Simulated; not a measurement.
# H5AuC3NCl: checks on the settings of a gradient run, part 2 of 4

Aim: follow the field gradients at the nuclei of H5AuC3NCl through further changes. The cell is a measured structure from the Crystallography Open Database (COD). Its positions were relaxed in an earlier run. Planned: a check of chi_scale with grid; a check of lower_state_search; a check of ecutwfc with grid with shift; a check of ecutwfc with method with width.

DFT, PBE, plane-wave PAW, default files, scalar-relativistic, as far as a step names no other.

## Step 3: A check on settings: scf.lower_state_search = light

The input, input.yaml:

```yaml
crystal:
  lattice:
    - [4.4742, 0.0, 0.0]
    - [0.0, 6.3259, 0.0]
    - [-1.0845482195, 0.0, 10.0372762067]
  atoms:
    - { symbol: H, position: [0.7470382151, 0.1030435674, 0.6954535913] }
    - { symbol: H, position: [0.2529617849, 0.6030435674, 0.3045464087] }
    - { symbol: H, position: [0.7459342213, 0.3851987047, 0.695092574] }
    - { symbol: H, position: [0.2540657787, 0.8851987047, 0.304907426] }
    - { symbol: H, position: [0.4959142, 0.2427881552, 0.4785411037] }
    - { symbol: H, position: [0.5040858, 0.7427881552, 0.5214588963] }
    - { symbol: H, position: [0.2323064218, 0.3838444589, 0.5644690845] }
    - { symbol: H, position: [0.7676935782, 0.8838444589, 0.4355309155] }
    - { symbol: H, position: [0.2331344722, 0.101802754, 0.5650176362] }
    - { symbol: H, position: [0.7668655278, 0.601802754, 0.4349823638] }
    - { symbol: C, position: [0.3342835569, 0.243884393, 0.9059870587] }
    - { symbol: C, position: [0.6657164431, 0.743884393, 0.0940129413] }
    - { symbol: C, position: [0.6017164656, 0.2438499395, 0.6914532707] }
    - { symbol: C, position: [0.3982835344, 0.7438499395, 0.3085467293] }
    - { symbol: C, position: [0.3753169576, 0.2430137034, 0.5674334588] }
    - { symbol: C, position: [0.6246830424, 0.7430137034, 0.4325665412] }
    - { symbol: Au, position: [0.1365679911, 0.2437690785, 0.065211345] }
    - { symbol: Au, position: [0.8634320089, 0.7437690785, 0.934788655] }
    - { symbol: "N", position: [0.4567514402, 0.2439198428, 0.8099776487] }
    - { symbol: "N", position: [0.5432485598, 0.7439198428, 0.1900223513] }
    - { symbol: Cl, position: [0.9154691641, 0.2435854025, 0.25873219] }
    - { symbol: Cl, position: [0.0845308359, 0.7435854025, 0.74126781] }
kpoints:
  mp_grid: { grid: [6, 5, 3] }
scf:
  occupations: { method: fermi_dirac, width: 0.02 }
  lower_state_search: light
hamiltonian:
  xc: pbe
  pseudopotentials: { kind: paw }
output:
  forces: true
  stress: true
  populations: true
  efg:
    quadrupole_moments_barn: { H: 0.00285783, Au: 0.547, "N": 0.02044, Cl: -0.08112 }
    contact_densities: true
```

Command:

```sh
dft run input.yaml --threads 1 --pin off --max-ram 3072MiB --backend cpu --events-out ev --progress --plain --runs-dir out
```

The log of the run:

```text
Warning: RAYON_NUM_THREADS=1 ignored (pool sized by the plan → 1); use --threads N
Au: output.efg is read without spin–orbit coupling, which moves field gradients at and beside such atoms by some per cent and up to a factor of two; PAW files take it under magnetization.noncollinear and magnetization.spin_orbit
Engine: dft, x86_64-unknown-linux-gnu
Pseudopotentials: kind: paw
Pseudopotential: H, paw, valence charge 1, recommended cutoff 420 eV (normal), H.paw
Pseudopotential: C, paw, valence charge 4, recommended cutoff 420 eV (normal), C.paw
Pseudopotential: Au, paw, valence charge 19, recommended cutoff 420 eV (normal), Au.paw
Pseudopotential: N, paw, valence charge 5, recommended cutoff 420 eV (normal), N.paw
Pseudopotential: Cl, paw, valence charge 7, recommended cutoff 420 eV (normal), Cl.paw
Functional definition: PBE
  parameter kappa = 0.804
  parameter beta = 0.06672455060314922
  exchange = pbe_x(kappa = kappa, mu = beta*pi^2/3)
  correlation = pbe_c(beta = beta)
Crystal: 22 atoms, lattice volume = 284.088 Å³
Basis set: ecut = 420 eV, 5553 PW (Γ), exchange–correlation on 60×90×144 points (8 copies of the dense FFT grid, shifted against one another)
Bands: 70, of which v1, the nominal top of the filled ones, is band 48 counted from 1 (47 counted from 0)
Symmetry: 2 space group operations
Space group: P21 (ITA 4), of the structure as read, at distance tolerance 6.6e-5 Å
k-points: 30 of 90 (time reversal used)
Non-local potential: H, projectors of the file, l = 0: 2, l = 1: 1
Non-local potential: C, projectors of the file, l = 0: 2, l = 1: 2, l = 2: 1
Non-local potential: Au, projectors of the file, l = 0: 3, l = 1: 2, l = 2: 2, l = 3: 1
Non-local potential: N, projectors of the file, l = 0: 2, l = 1: 2, l = 2: 1
Non-local potential: Cl, projectors of the file, l = 0: 2, l = 1: 2, l = 2: 2
PAW form: soft (Blöchl's): semilocal exchange-correlation on the pseudo side does not see the compensation charge
PAW one-centre angular grid: H, 110 points (default); XC on 64 Gauss nodes
PAW one-centre angular grid: C, 110 points (default); XC on 64 Gauss nodes
PAW one-centre angular grid: Au, 590 points (default); XC on 64 Gauss nodes
PAW one-centre angular grid: N, 110 points (default); XC on 64 Gauss nodes
PAW one-centre angular grid: Cl, 110 points (default); XC on 64 Gauss nodes
Initial density: superposition of atomic densities (neutral atoms: chi_scale 0, normalization atom), corrected by the library's trained network
Initial wavefunctions: pseudopotential atomic-orbital guess
Functional: x = pbe(κ = 0.804, μ = 0.2195149727645171), c = pbe(β = 0.06672455060314922)
SCF iter   1: F=—  HF=-30892.204595 eV  |F-HF|=—  |Δ(HF+E_count)|=         —  Δρ=5.86e-3  dr2=2.43e-1  ethr=1.77e-3  ⟨swp⟩=6.0  Hψ=9029  notcnv=0  defer=87
preconditioner: auto → Resta (q_TF=auto, 2.277 Å⁻¹)  ε∞=3.3  [insulator: Δε(μ)=3.425 eV  Ē_g=12.994 eV  σ=0.020 eV  W_gap=1.00  n_scr=58 (ndim 8)  ℏωp=19.7 eV  f_vac=0.087  D(μ)=0.00/eV (n_scr^D=0)  ε∞_Penn≈3.3]
SCF iter   2: F=—  HF=-30892.151278 eV  |F-HF|=—  |Δ(HF+E_count)|=   5.33e-2  Δρ=2.70e-3  dr2=3.14e-2  ethr=2.53e-4  ⟨swp⟩=2.2  Hψ=3350  notcnv=0  defer=489
SCF iter   3: F=—  HF=-30892.144616 eV  |F-HF|=—  |Δ(HF+E_count)|=   6.66e-3  Δρ=1.09e-3  dr2=8.76e-3  ethr=3.27e-5  ⟨swp⟩=2.9  Hψ=3070  notcnv=0  defer=489
SCF iter   4: F=—  HF=-30892.142533 eV  |F-HF|=—  |Δ(HF+E_count)|=   2.08e-3  Δρ=4.21e-4  dr2=7.26e-4  ethr=9.12e-6  ⟨swp⟩=2.4  Hψ=2753  notcnv=0  defer=489
SCF iter   5: F=—  HF=-30892.142549 eV  |F-HF|=—  |Δ(HF+E_count)|=   1.55e-5  Δρ=3.16e-4  dr2=3.22e-4  ethr=7.56e-7  ⟨swp⟩=2.0  Hψ=2811  notcnv=0  defer=489
SCF iter   6: F=—  HF=-30892.142510 eV  |F-HF|=—  |Δ(HF+E_count)|=   3.83e-5  Δρ=9.58e-5  dr2=2.88e-5  ethr=3.35e-7  ⟨swp⟩=2.0  Hψ=2687  notcnv=0  defer=489
SCF iter   7: F=—  HF=-30892.142535 eV  |F-HF|=—  |Δ(HF+E_count)|=   2.48e-5  Δρ=1.98e-5  dr2=1.30e-6  ethr=3.01e-8  ⟨swp⟩=2.1  Hψ=3231  notcnv=0  defer=489
SCF iter   8: F=-30892.142537 eV  HF=-30892.142537 eV  |F-HF|=1.02e-7  |Δ(HF+E_count)|=   1.55e-6  Δρ=4.92e-6  dr2=9.40e-8  ethr=1.04e-10  ⟨swp⟩=12.0  Hψ=12843  notcnv=0
SCF 1 converged in 8 iterations: F = -30892.142537 eV  dr2 = 9.40e-8
SCF converged after 8 iterations
Free energy (F): -30892.142537 eV
Harris-Foulkes:  -30892.142537 eV  (|F-HF|=1.02e-7)
Internal energy: -30892.142537 eV  (E = F + TS)
E sigma→0 (E₀):  -30892.142537 eV
Fermi energy:    3.589042 eV
--- Per-component energies (eV) ---
  E_band       = -1347.833511
  E_kinetic    = 2465.865168
  E_local      = -10971.241326  (includes V_loc(G=0)·N_el)
  E_nonlocal   = 478.300329
  E_hartree    = 4445.774072
  E_xc         = -1160.490294
  E_vxc        = -1408.305531  (∫ρ·V_xc dr)
  E_paw        = -21588.844713  (= ΣΔE_a)
  E_vpaw       = -803.981874  (= ΣTr[D̂ρ^β])
  E_aug_tail   = -0.010556  (compensation charges beyond the density's cutoff)
  E_ewald      = -4561.495216
  E_smearing   = -0.000000  (= −TS)
  E_closure    = -0.000000  (closes the sum)
  Σ components = -30892.142537   (vs F -30892.142537, Δ=0.00e0)
--- Forces (eV/Å), atoms counted from 1 ---
  atom   1  H      0.00076327     0.00189405     0.00291898
  atom   2  H     -0.00076327     0.00189405    -0.00291898
  atom   3  H      0.00095331    -0.00202412     0.00167060
  atom   4  H     -0.00095331    -0.00202412    -0.00167060
  atom   5  H     -0.00009763     0.00029290     0.00006419
  atom   6  H      0.00009763     0.00029290    -0.00006419
  atom   7  H     -0.00157252    -0.00142609    -0.00109504
  atom   8  H      0.00157252    -0.00142609     0.00109504
  atom   9  H     -0.00071298     0.00172727    -0.00107394
  atom  10  H      0.00071298     0.00172727     0.00107394
  atom  11  C      0.00628705    -0.00020919    -0.00754173
  atom  12  C     -0.00628705    -0.00020919     0.00754173
  atom  13  C     -0.00282131    -0.00160169     0.00429660
  atom  14  C      0.00282131    -0.00160169    -0.00429660
  atom  15  C     -0.00194583     0.00169075    -0.00039984
  atom  16  C      0.00194583     0.00169075     0.00039984
  atom  17  Au     0.00004967     0.00013701    -0.00055297
  atom  18  Au    -0.00004967     0.00013701     0.00055297
  atom  19  N     -0.00064254    -0.00106121     0.00272587
  atom  20  N      0.00064254    -0.00106121    -0.00272587
  atom  21  Cl     0.00004153     0.00058032    -0.00078398
  atom  22  Cl    -0.00004153     0.00058032     0.00078398
  max |Σ_I F_I| component: 9.25e-9 eV/Å
--- Stress (GPa, compression-positive) ---
        1.181822       0.000000       0.212595
        0.000000       1.161832      -0.000000
        0.212595      -0.000000       1.131461
  P = ⅓ Tr σ = 1.1584 GPa (11.584 kbar)
--- PAW observables at the nuclei: V_zz in 10²¹ V/m², potentials from the cell's mean, atoms counted from 1 ---
  atom   1  H  V_zz =    +2.514120   η = 0.0724   by run symmetry: allowed   C_q = +0.1737 MHz
            electrostatic potential = -37.881314 V   contact ρ = 3.231030 e/Å³
  atom   2  H  V_zz =    +2.514120   η = 0.0724   by run symmetry: allowed   C_q = +0.1737 MHz
            electrostatic potential = -37.881314 V   contact ρ = 3.231030 e/Å³
  atom   3  H  V_zz =    +2.513883   η = 0.0724   by run symmetry: allowed   C_q = +0.1737 MHz
            electrostatic potential = -37.881388 V   contact ρ = 3.230844 e/Å³
  atom   4  H  V_zz =    +2.513883   η = 0.0724   by run symmetry: allowed   C_q = +0.1737 MHz
            electrostatic potential = -37.881388 V   contact ρ = 3.230844 e/Å³
  atom   5  H  V_zz =    +2.738165   η = 0.0244   by run symmetry: allowed   C_q = +0.1892 MHz
            electrostatic potential = -38.435327 V   contact ρ = 3.258123 e/Å³
  atom   6  H  V_zz =    +2.738165   η = 0.0244   by run symmetry: allowed   C_q = +0.1892 MHz
            electrostatic potential = -38.435327 V   contact ρ = 3.258123 e/Å³
  atom   7  H  V_zz =    +2.744938   η = 0.0216   by run symmetry: allowed   C_q = +0.1897 MHz
            electrostatic potential = -38.549428 V   contact ρ = 3.278423 e/Å³
  atom   8  H  V_zz =    +2.744938   η = 0.0216   by run symmetry: allowed   C_q = +0.1897 MHz
            electrostatic potential = -38.549428 V   contact ρ = 3.278423 e/Å³
  atom   9  H  V_zz =    +2.743836   η = 0.0215   by run symmetry: allowed   C_q = +0.1896 MHz
            electrostatic potential = -38.548675 V   contact ρ = 3.278090 e/Å³
  atom  10  H  V_zz =    +2.743836   η = 0.0215   by run symmetry: allowed   C_q = +0.1896 MHz
            electrostatic potential = -38.548675 V   contact ρ = 3.278090 e/Å³
  atom  11  C  V_zz =    -4.409868   η = 0.0414   by run symmetry: allowed
            electrostatic potential = -408.760606 V   contact ρ = 870.396019 e/Å³
  atom  12  C  V_zz =    -4.409868   η = 0.0414   by run symmetry: allowed
            electrostatic potential = -408.760606 V   contact ρ = 870.396019 e/Å³
  atom  13  C  V_zz =    +4.403192   η = 0.1710   by run symmetry: allowed
            electrostatic potential = -408.812800 V   contact ρ = 866.270099 e/Å³
  atom  14  C  V_zz =    +4.403192   η = 0.1710   by run symmetry: allowed
            electrostatic potential = -408.812800 V   contact ρ = 866.270099 e/Å³
  atom  15  C  V_zz =    +1.278377   η = 0.0422   by run symmetry: allowed
            electrostatic potential = -410.567408 V   contact ρ = 866.328199 e/Å³
  atom  16  C  V_zz =    +1.278377   η = 0.0422   by run symmetry: allowed
            electrostatic potential = -410.567408 V   contact ρ = 866.328199 e/Å³
  atom  17  Au V_zz =   -50.534018   η = 0.0182   by run symmetry: allowed   C_q = -668.3832 MHz
            electrostatic potential = -16442.178189 V   contact ρ = 13078749.393490 e/Å³
  atom  18  Au V_zz =   -50.534018   η = 0.0182   by run symmetry: allowed   C_q = -668.3832 MHz
            electrostatic potential = -16442.178189 V   contact ρ = 13078749.393490 e/Å³
  atom  19  N  V_zz =    +1.339639   η = 0.1503   by run symmetry: allowed   C_q = +0.6621 MHz
            electrostatic potential = -507.666237 V   contact ρ = 1413.199844 e/Å³
  atom  20  N  V_zz =    +1.339639   η = 0.1503   by run symmetry: allowed   C_q = +0.6621 MHz
            electrostatic potential = -507.666237 V   contact ρ = 1413.199844 e/Å³
  atom  21  Cl V_zz =   +17.354237   η = 0.0326   by run symmetry: allowed   C_q = -34.0399 MHz
            electrostatic potential = -1772.607740 V   contact ρ = 24095.119952 e/Å³
  atom  22  Cl V_zz =   +17.354237   η = 0.0326   by run symmetry: allowed   C_q = -34.0399 MHz
            electrostatic potential = -1772.607740 V   contact ρ = 24095.119952 e/Å³
--- Band table (eV; the first three rows and the last of 30) ---
  k-point 0: bands = ["-101.9394", "-101.9394", "-53.8320", "-53.8318", "-53.1795", "-53.1749", "-53.1559", "-53.1550", "-16.8690", "-16.8584", "-12.4488", "-12.3791", "-11.7739", "-11.7499", "-9.3272", "-9.1158", "-5.9463", "-5.9227", "-4.9159", "-4.8849", "-4.7139", "-4.5197", "-3.4499", "-3.3491", "-2.4861", "-2.1215", "-1.9732", "-1.9305", "-1.8468", "-1.7566", "-1.3287", "-1.0923", "-0.8681", "-0.8345", "-0.4956", "-0.4347", "-0.4130", "-0.3453", "-0.1872", "0.0020", "0.0042", "0.2419", "0.2620", "1.0954", "1.1622", "1.2534", "1.2905", "1.5780", "5.4028", "5.9647", "6.0152", "6.9126", "6.9969", "7.5621", "8.6536", "8.7047", "8.7843", "8.8856", "9.6271", "9.7322", "9.9326", "10.0394", "10.5933", "10.7303", "10.9871", "11.2980", "11.5811", "11.9327", "12.2836", "12.8143"]
  k-point 1: bands = ["-101.9394", "-101.9394", "-53.8320", "-53.8318", "-53.1795", "-53.1749", "-53.1559", "-53.1550", "-16.8680", "-16.8593", "-12.4640", "-12.3716", "-11.7748", "-11.7338", "-9.3390", "-9.1236", "-5.9553", "-5.8697", "-4.9355", "-4.8730", "-4.7177", "-4.5156", "-3.4686", "-3.3803", "-2.4591", "-2.1578", "-2.0240", "-1.8466", "-1.8402", "-1.7430", "-1.2892", "-1.1637", "-0.8828", "-0.7498", "-0.6022", "-0.5040", "-0.3707", "-0.3247", "-0.1780", "0.0036", "0.0038", "0.2436", "0.2608", "1.0760", "1.1595", "1.3022", "1.3268", "1.5813", "5.4039", "6.0631", "6.1082", "6.8654", "6.8915", "7.3391", "8.5029", "8.7517", "8.9068", "8.9592", "9.2773", "9.5861", "10.0797", "10.5095", "10.7078", "10.7972", "10.9856", "11.1278", "11.8121", "12.1877", "12.2586", "12.6169"]
  k-point 2: bands = ["-101.9394", "-101.9394", "-53.8320", "-53.8318", "-53.1791", "-53.1754", "-53.1558", "-53.1551", "-16.8678", "-16.8592", "-12.4388", "-12.3820", "-11.7772", "-11.7581", "-9.3087", "-9.1380", "-5.9452", "-5.9258", "-4.9153", "-4.8950", "-4.6658", "-4.5132", "-3.4367", "-3.3568", "-2.4970", "-2.2488", "-1.9497", "-1.9077", "-1.8077", "-1.7859", "-1.2840", "-1.1163", "-0.8903", "-0.8555", "-0.5616", "-0.5122", "-0.3193", "-0.2673", "-0.1288", "-0.0683", "0.0938", "0.2356", "0.3138", "1.0519", "1.1285", "1.2423", "1.3383", "1.4887", "5.5154", "5.9798", "6.0769", "6.7287", "7.1874", "7.6157", "8.4205", "8.7507", "8.8595", "9.0357", "9.6780", "9.6947", "9.9401", "10.1753", "10.4303", "10.8931", "10.9273", "11.1719", "11.6575", "11.7604", "11.9472", "12.4156"]
  k-point 29: bands = ["-101.9394", "-101.9394", "-53.8320", "-53.8319", "-53.1780", "-53.1766", "-53.1556", "-53.1554", "-16.8417", "-16.8398", "-12.3917", "-12.3717", "-11.7384", "-11.7355", "-9.2776", "-9.2341", "-6.0929", "-6.0693", "-5.0790", "-5.0591", "-4.4709", "-4.4294", "-3.5758", "-3.5677", "-2.4059", "-2.3518", "-1.8918", "-1.8589", "-1.5675", "-1.4574", "-1.4019", "-1.2325", "-0.8802", "-0.8392", "-0.6468", "-0.6137", "-0.5083", "-0.3038", "-0.1944", "-0.1718", "0.2869", "0.3422", "0.7039", "0.8997", "1.0746", "1.1214", "1.2781", "1.4737", "5.4694", "5.6558", "6.6121", "6.6795", "7.5325", "7.6372", "8.7828", "8.9617", "9.1116", "9.2153", "9.4518", "9.6174", "10.2636", "10.3728", "10.4437", "10.5506", "10.8595", "11.0398", "11.3208", "11.3961", "11.7931", "11.9396"]
--- Löwdin populations: 22 sites ---
  site symbol       q [e]
     0      H      0.7815
     1      H      0.7815
     2      H      0.7815
     3      H      0.7815
     4      H      0.7973
     5      H      0.7973
     6      H      0.8095
     7      H      0.8095
     8      H      0.8095
     9      H      0.8095
    10      C      4.0407
    11      C      4.0407
    12      C      4.1635
    13      C      4.1635
    14      C      4.4419
    15      C      4.4419
    16     Au     18.5371
    17     Au     18.5371
    18      N      4.9442
    19      N      4.9442
    20     Cl      7.5043
    21     Cl      7.5043
  spilling = 0.008104 (of n_electrons = 96.000000)
```

Wall time 50 s (1 thread of an x86-64 CPU, shared host); peak memory 0.82 GiB.

At the end: gap on the mesh 3.63 eV, largest force 0.010 eV/Å, pressure 1.2 GPa.

Against step 1 (V_zz in 10²¹ V/m²):

```csv
site,atoms,"V_zz, PBE relaxed","V_zz, lower_state_search light","η, PBE relaxed","η, lower_state_search light"
H1,"1, 2, 3, …",2.51,2.51,0.07,0.07
H5,"5, 6",2.74,2.74,0.02,0.02
H7,"7, 8, 9, …",2.74,2.74,0.02,0.02
C11,"11, 12",-4.41,-4.41,0.04,0.04
C13,"13, 14",4.40,4.40,0.17,0.17
C15,"15, 16",1.28,1.28,0.04,0.04
Au,"17, 18",-50.5,-50.5,0.02,0.02
N,"19, 20",1.34,1.34,0.15,0.15
Cl,"21, 22",17.35,17.35,0.03,0.03
```

The sizes of the gradients above 0.15 moved by less than 0.1 % at any site. The free energy stayed within 0.1 meV/atom.

(Continued in part 3 of 4.)
